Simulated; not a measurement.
## LiFeN: projected density of states with PBE+U

LiFeN:

```
Fe N Li
1.0
     3.10060    0.00000    0.00000
    -1.55030    2.68520    0.00000
     0.00000    0.00000    4.14534
Fe N Li
1 1 1
Direct
  0.33333 0.66667 0.50000
  0.00000 0.00000 0.50000
  0.00000 0.00000 0.00000
```

The cell comes from a database or a generator and needn't be the stable form of this composition.

```yaml
Program: an electronic-structure code
Task: projected density of states
Functional: PBE
Potentials_or_basis: built-in PAW
Cutoff: "420 eV (not typed: the program's choice for these potentials)"
k_mesh: 10 × 10 × 7
Occupations: fermi-dirac, width 0.05 eV
Spin: collinear spin, ferromagnetic start
Starting_moments: "[3.0, 0.0, 0.0] μB"
Hubbard_terms: Fe d U = 5 eV
Hubbard_projectors: ortho-atomic (the default)
Double_counting: fll (the default)
```

```yaml
Pressure: 28.9 GPa
Band_gap_on_the_k_mesh: none (metal or under the smearing width)
Net_moment: 3.45 μB per cell
Absolute_moment: 3.61 μB per cell
Site_moments: Fe +2.83; N +0.07; Li -0.01 μB
Density_of_states_at_the_Fermi_level: 0.86 states/eV per cell
```

Stress tensor (GPa, compression positive):
```
43.81  0.00  0.00
 0.00 43.81  0.00
 0.00  0.00 -1.02
```

Levels at points of the mesh, in eV from the Fermi level:
Spin up:
```
            k point  band 12  band 13  band 14  band 15  band 16  band 17
 (0.00, 0.00, 0.00)    -5.35     0.34     1.62     1.62     7.51     8.23
(0.00, -0.50, 0.00)    -4.51    -2.07    -1.98     3.29     4.72     6.06
```
Spin down:
```
            k point  band 8  band 9  band 10  band 11  band 12  band 13
 (0.00, 0.00, 0.00)   -5.48   -5.02    -4.44     1.07     2.12     2.12
(0.00, -0.50, 0.00)   -4.54   -4.03    -3.66     0.38     1.85     1.93
```

States per cell in windows of 1 eV (zero at the Fermi level; states under -8 eV left out):
```tsv
from (eV)	up	down	Fe 3d down	Fe 3d up	N 2p down	N 2p up	Li 2s down	Li 2s up
-8.0	1.55	0.00	0.00	1.09	0.00	0.40	0.00	0.02
-7.0	1.39	0.78	0.18	1.27	0.50	0.10	0.01	0.00
-6.0	1.02	0.58	0.16	0.80	0.34	0.09	0.06	0.05
-5.0	0.34	1.67	0.37	0.14	1.18	0.12	0.07	0.02
-4.0	0.72	0.59	0.40	0.25	0.06	0.31	0.04	0.04
-3.0	0.62	0.39	0.30	0.16	0.03	0.37	0.01	0.02
-2.0	0.75	0.00	0.00	0.18	0.00	0.49	0.00	0.02
-1.0	0.27	0.23	0.13	0.07	0.01	0.16	0.02	0.01
0.0	0.32	0.69	0.41	0.05	0.04	0.13	0.10	0.03
1.0	0.65	1.30	0.93	0.05	0.06	0.21	0.13	0.22
2.0	0.24	1.42	1.03	0.01	0.17	0.04	0.07	0.08
3.0	0.11	1.09	0.64	0.00	0.24	0.01	0.07	0.02
4.0	0.23	0.35	0.14	0.00	0.08	0.01	0.02	0.05
5.0	0.48	0.45	0.07	0.01	0.05	0.02	0.09	0.08
6.0	0.36	0.40	0.03	0.00	0.02	0.02	0.02	0.01
7.0	0.47	0.44	0.02	0.01	0.02	0.03	0.01	0.01
```

Eigenvalues of the final occupation matrices:
```tsv
site	spin	trace	eigenvalues
site 1	1	4.81	0.93 0.95 0.95 0.99 0.99
site 1	2	1.55	0.09 0.09 0.26 0.26 0.85
```

Run time: 16 s on 2 threads of Arm Neoverse V2, on a shared host, peak memory 0.4 GiB.

Caveat: the magnetic or orbital state may not be the lowest; the pressure on the cell as given is tens of GPa; the pressure holds a Pulay correction of +0.4 GPa for the finite cutoff; a cell with one magnetic atom can't hold antiferromagnetic order, which such compounds often take; the density of states is complete only up to the lowest level of the last band computed. The state reached can hang on the start; a lower one may exist.
